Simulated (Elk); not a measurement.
AlSn, 2 atoms in the cell. It takes space group P-6m2 (No. 187, hexagonal). Conventional cell: a = 4.198 Å, b = 4.198 Å, c = 3.307 Å, α = 90.00°, β = 90.00°, γ = 120.00°. Around Sn (site symmetry -6m2) lie 6 Al at 2.93 Å and 2 Sn at 3.31 Å. Al (site symmetry -6m2) is surrounded by 6 Sn at 2.93 Å and 2 Al at 3.31 Å. The cell comes from a database or a generator and needn't be the stable form of this composition.

```yaml
Program: Elk 11.2.3 (patched build)
Task: band structure
Functional: LDA
Potentials_or_basis: APW+lo
rgkmax: 8
k_mesh: 7 × 7 × 8
Occupations: fermi-dirac, width 0.05 eV
Spin: no spin polarisation
Band_path: G-M-K-G-A-L-H-A
Local_orbitals_added_to_the_species_files: "[\"Al d\"]"
tasks: "[0, 21]"
Muffin-tin_radii: Sn 2.6, Al 2.2 bohr
gmaxvr: 14
lmaxapw: 10
lmaxo: 10
nrmtscf: 1.5
nempty: 8
epspot: 1e-06
epsengy: 1e-05
maxscl: 120
tforce: yes
```

Potentials or basis: APW+lo.

Launch:

```sh
$ OMP_NUM_THREADS=2 elk
```

Hardware: 2 threads of Arm Neoverse V2, on a shared host.

Question: How long does it take, and how much memory?

Answer: Run time: 39 s on 2 threads of Arm Neoverse V2, with other jobs on the host, peak memory 0.14 GiB. Counts: scf iterations 16, k points 60, basis 254.
